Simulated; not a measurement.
# AsH (triplet): the correlation ladder at distance As1–H2 = 4.148 Å, cc-pVTZ, part 2 of 2

Gaussian basis; cc-pVTZ, core rule «outside noble gas», up to 14 orbitals frozen. The steps go on from the part before.

## 11. CASSCF and MRCISD+Q, 6 electrons in 5 orbitals

in.yaml

```yaml
crystal:
  periodic: [false, false, false]
  atoms:
    - {symbol: As, position_ang: [0.000000, 0.000000, 0.000000]}
    - {symbol: H, position_ang: [0.000000, 0.000000, 4.148000]}
basis:
  gaussian: {orbitals: cc-pVTZ}
magnetization: {spin_polarized: false, initial_magnetization: 2}
correlation: {method: fic_mrcisd_q, electrons: outside_noble_gas, active_space: {window: {electrons: 6, orbitals: 5}, shells: [{species: As, l: s, shell: 4}, {species: As, l: p, shell: 4}, {species: H, l: s, shell: 1}]}}
```

Run with:

```
> dft run in.yaml --threads 1 --pin off --events-out ev --progress --plain --max-ram 4096MiB --backend cpu
```

Standard output, cut to the lines that bear on the results:

```text
Functional definition: HF
  name "HF"
  cite "Fock, Z. Phys. 61, 126 (1930) doi:10.1007/BF01340294"
  parent pbe
[...]
508 factors; integrals over basis functions are off by at most 1.8e-7 eV
[...]
mean field -60807.90586649 eV, -2234.6493235145 hartree, gradient 1.4e-6 eV, S^2 2.000000; 16 other end points of the search recorded, 0 dependent functions left out
reference -60807.90586649 eV, -2234.6493235145 hartree; 18, 16 occupied and 39, 41 virtual orbitals, 508 factors
state -60810.26449555 eV, -2234.7360015336 hartree
contracted CI cycle   1: correlation 0.00000000 eV, 0.0000000000 hartree, residual 1.10e1 eV
contracted CI cycle   2: correlation -2.27203517 eV, -0.0834957524 hartree, residual 1.36e0 eV
contracted CI cycle   3: correlation -2.31331740 eV, -0.0850128466 hartree, residual 2.24e-1 eV
contracted CI cycle   4: correlation -2.31427821 eV, -0.0850481554 hartree, residual 4.66e-2 eV
contracted CI cycle   5: correlation -2.31431306 eV, -0.0850494363 hartree, residual 1.38e-2 eV
contracted CI cycle   6: correlation -2.31431586 eV, -0.0850495391 hartree, residual 3.00e-3 eV
contracted CI cycle   7: correlation -2.31431600 eV, -0.0850495442 hartree, residual 5.70e-4 eV
contracted CI cycle   8: correlation -2.31431600 eV, -0.0850495443 hartree, residual 1.18e-4 eV
state -60810.26449555 eV, -2234.7360015336 hartree; corrected -60812.70558670 eV, -2234.8257099788 hartree
Total energy: -60812.70558670 eV, -2234.8257099788 hartree
Checks for a lower state left out: starts, orbital_swaps
```

It took 3.5 s on 1 thread of AMD EPYC 7R13, shared host.

From the report: 24 determinants; active occupations 2.00, 1.07, 1.00, 1.00, 0.93.

## 12. CASSCF and NEVPT2, 6 electrons in 5 orbitals

in.yaml

```yaml
crystal:
  periodic: [false, false, false]
  atoms:
    - {symbol: As, position_ang: [0.000000, 0.000000, 0.000000]}
    - {symbol: H, position_ang: [0.000000, 0.000000, 4.148000]}
basis:
  gaussian: {orbitals: cc-pVTZ}
magnetization: {spin_polarized: false, initial_magnetization: 2}
correlation: {method: sc_nevpt2, electrons: outside_noble_gas, active_space: {window: {electrons: 6, orbitals: 5}, shells: [{species: As, l: s, shell: 4}, {species: As, l: p, shell: 4}, {species: H, l: s, shell: 1}]}}
```

Launched as before.

Standard output, cut to the lines that bear on the results:

```text
Functional definition: HF
  name "HF"
  cite "Fock, Z. Phys. 61, 126 (1930) doi:10.1007/BF01340294"
  parent pbe
[...]
508 factors; integrals over basis functions are off by at most 1.8e-7 eV
[...]
mean field -60807.90586649 eV, -2234.6493235145 hartree, gradient 1.4e-6 eV, S^2 2.000000; 16 other end points of the search recorded, 0 dependent functions left out
reference -60807.90586649 eV, -2234.6493235145 hartree; 18, 16 occupied and 39, 41 virtual orbitals, 508 factors
state -60810.26449555 eV, -2234.7360015336 hartree
state -60810.26449555 eV, -2234.7360015336 hartree; corrected -60812.21066055 eV, -2234.8075217784 hartree
Total energy: -60812.21066055 eV, -2234.8075217784 hartree
Checks for a lower state left out: starts, orbital_swaps
```

Wall time 3.2 s (1 thread of AMD EPYC 7R13, shared host).

From the report: 24 determinants; active occupations 2.00, 1.07, 1.00, 1.00, 0.93.

## 13. Full CI

in.yaml

```yaml
crystal:
  periodic: [false, false, false]
  atoms:
    - {symbol: As, position_ang: [0.000000, 0.000000, 0.000000]}
    - {symbol: H, position_ang: [0.000000, 0.000000, 4.148000]}
basis:
  gaussian: {orbitals: cc-pVTZ}
magnetization: {spin_polarized: false, initial_magnetization: 2}
correlation: {method: fci, electrons: outside_noble_gas}
```

Run with:

```
> dft run in.yaml --threads 2 --pin off --events-out ev --progress --plain --max-ram 24576MiB --backend cuda --devices 0, --max-vram 18GiB
```

Standard output, cut to the lines that bear on the results:

```text
Functional definition: HF
  name "HF"
  cite "Fock, Z. Phys. 61, 126 (1930) doi:10.1007/BF01340294"
  parent pbe
[...]
508 factors; integrals over basis functions are off by at most 1.8e-7 eV
[...]
mean field -60807.90586649 eV, -2234.6493235145 hartree, gradient 1.4e-6 eV, S^2 2.000000; 16 other end points of the search recorded, 0 dependent functions left out
[...]
determinant -60807.90586649 eV, -2234.6493235145 hartree, with singles and doubles -60810.90723210 eV, -2234.7596216664 hartree
determinant -60807.90047196 eV, -2234.6491252692 hartree, with singles and doubles -60810.85258193 eV, -2234.7576133097 hartree
determinant -60805.85690361 eV, -2234.5740255174 hartree, with singles and doubles -60811.28551381 eV, -2234.7735232628 hartree
determinant -60807.90586649 eV, -2234.6493235145 hartree, with singles and doubles -60810.88314146 eV, -2234.7587363515 hartree
[...]
determinant -60807.90586649 eV, -2234.6493235145 hartree, with singles and doubles -60810.88967398 eV, -2234.7589764173 hartree
determinant -60807.90047196 eV, -2234.6491252692 hartree, with singles and doubles -60810.88853760 eV, -2234.7589346561 hartree
determinant -60805.85690361 eV, -2234.5740255174 hartree, with singles and doubles -60812.60019085 eV, -2234.8218367530 hartree
unrestricted determinant -60810.29163316 eV, -2234.7369988226 hartree, S^2 2.9983
14 core orbitals not correlated: weight in the atoms' cores, before any rotation towards them, 1.000 or more for the frozen orbitals, at most 0.000 for the correlated occupied ones
reference -60807.90586649 eV, -2234.6493235145 hartree; 4, 2 occupied and 39, 41 virtual orbitals, 508 factors
state -60812.70437522 eV, -2234.8256654578 hartree
14 core orbitals not correlated: weight in the atoms' cores, before any rotation towards them, 1.000 or more for the frozen orbitals, at most 0.000 for the correlated occupied ones
state -60812.70947689 eV, -2234.8258529406 hartree
Total energy: -60812.70947689 eV, -2234.8258529406 hartree
```

It took 18 s on 1 × H100 (card shared with other runs) with 2 threads of AMD EPYC 7R13, shared host; peak host memory 0.9 GiB.

From the report: 38,045,928 determinants, symmetry A2.

## 14. Natural occupations

Natural occupations of the FCI state about the gap (report; correlated orbitals 1 to 10): 1.944, 1.069, 0.989, 0.989, 0.920, 0.012, 0.012, 0.012, 0.012, 0.012. The count of effectively unpaired electrons, Σ n²(2 − n)², is 3.99; a single determinant of this spin has 2.

## 15. All levels against the top one

The yardstick is full CI for this spin, exact in this basis with these frozen cores. Rows without a time are mean-field rows or come out of runs for another level: lower rungs of the coupled-cluster runs, CASSCF and MRCISD of the multireference runs, or the Hartree-Fock search. The times of RCCSD(T), UCCSD(T) include forces.

Differences are taken before rounding.

```tsv
method	energy from the lowest ROHF (kJ/mol)	from FCI (kJ/mol)	time
UHF	-230.2	+233.3	
RMP2	-215.7	+247.8	
UMP2	-418.0	+45.5	
CISD	-351.5	+112.0	3.7 s
RCCSD	-452.9	+10.6	
UCCSD	-455.8	+7.7	
RCCSD(T)	-467.8	-4.3	9 s
UCCSD(T)	-463.3	+0.2	5.5 s
BCCD(T)	-461.4	+2.0	9.5 s
UCCSDT	-464.9	-1.4	
UCCSDT(Q)	-465.1	-1.6	16 s
RCCSDTQ	-463.4	+0.1	2.9 min (GPU)
CASSCF pair	-227.5	+235.9	
NEVPT2 pair	-418.9	+44.5	3.1 s
MRCISD pair	-450.9	+12.6	
MRCISD+Q pair	-463.1	+0.4	3.4 s
CASSCF valence	-227.6	+235.9	
NEVPT2 valence	-415.3	+48.1	3.2 s
MRCISD valence	-450.9	+12.6	
MRCISD+Q valence	-463.1	+0.4	3.5 s
FCI	-463.5	0	18 s (GPU)
```

Some runs used a GPU and others CPU threads alone; cost is compared among the CPU runs only.

Among the levels timed on like hardware, those that no quicker one beats, quickest first: NEVPT2 pair (3.1 s, +44.5 kJ/mol); MRCISD+Q pair (3.4 s, +0.4 kJ/mol); MRCISD+Q valence (3.5 s, +0.4 kJ/mol); UCCSD(T) (5.5 s, +0.2 kJ/mol).

Left out of the table: ROHF (another determinant or state than the rows shown).

The program flags RCCSD(T), BCCD(T), RCCSDTQ as in doubt (see the logs), so those rows may rest on another solution.

## 16. What came out

This closing draws on all 2 parts.

| quantity | value |
| --- | --- |
| FCI from the ROHF energy | -4.8036 eV |
| RMP2 from FCI | +247.8 kJ/mol |
| UMP2 from FCI | +45.5 kJ/mol |
| RCCSD from FCI | +10.6 kJ/mol |
| RCCSD(T) from FCI | -4.3 kJ/mol |
| UCCSD(T) from FCI | +0.2 kJ/mol |
| UCCSDT(Q) from FCI | -1.6 kJ/mol |
| NEVPT2 pair from FCI | +44.5 kJ/mol |
| MRCISD+Q pair from FCI | +0.4 kJ/mol |
| NEVPT2 valence from FCI | +48.1 kJ/mol |
| levels within 1 kcal/mol (43 meV) | UCCSD(T), BCCD(T), UCCSDT, UCCSDT(Q), RCCSDTQ, MRCISD+Q pair, MRCISD+Q valence |
| T1 diagnostic | 0.409 |
| effectively unpaired electrons | 3.99 |

What this shows: RCCSD(T) lands -4.3 kJ/mol from the yardstick (0.9 % of the correlation energy). CCSD(T) misses by -4.3 kJ/mol on the restricted determinant and by +0.2 kJ/mol on the unrestricted one; the two need not hold the same state or core. RCCSD(T), UCCSDT, UCCSDT(Q) fall below full CI: unrestricted runs freeze a spin-polarised core, another one than full CI's, and coupled cluster isn't variational. With 4.0 effectively unpaired electrons against 2 the state is strongly multireference. Coupled cluster on one determinant still stays close here. Of the multireference levels listed MRCISD+Q valence comes nearest in total energy (+0.4 kJ/mol), which doesn't show that its space is the better one. Coupled cluster took another determinant than the lowest Hartree-Fock one. These misses are within one basis, not against nature; the frozen cores of restricted and unrestricted runs differ, which can shift their rows.

Levels on UHF freeze UHF's core orbitals, full CI those of ROHF, so the U rows can settle a little off it for that reason alone.

With open shells the CI space here admits some higher excitations, so it is larger than plain CISD.

For cost: UCCSD(T) gets within 0.2 kJ/mol in 5.5 s; the quickest level in the cost chart, NEVPT2 pair, takes 3.1 s and misses by 44.5 kJ/mol.
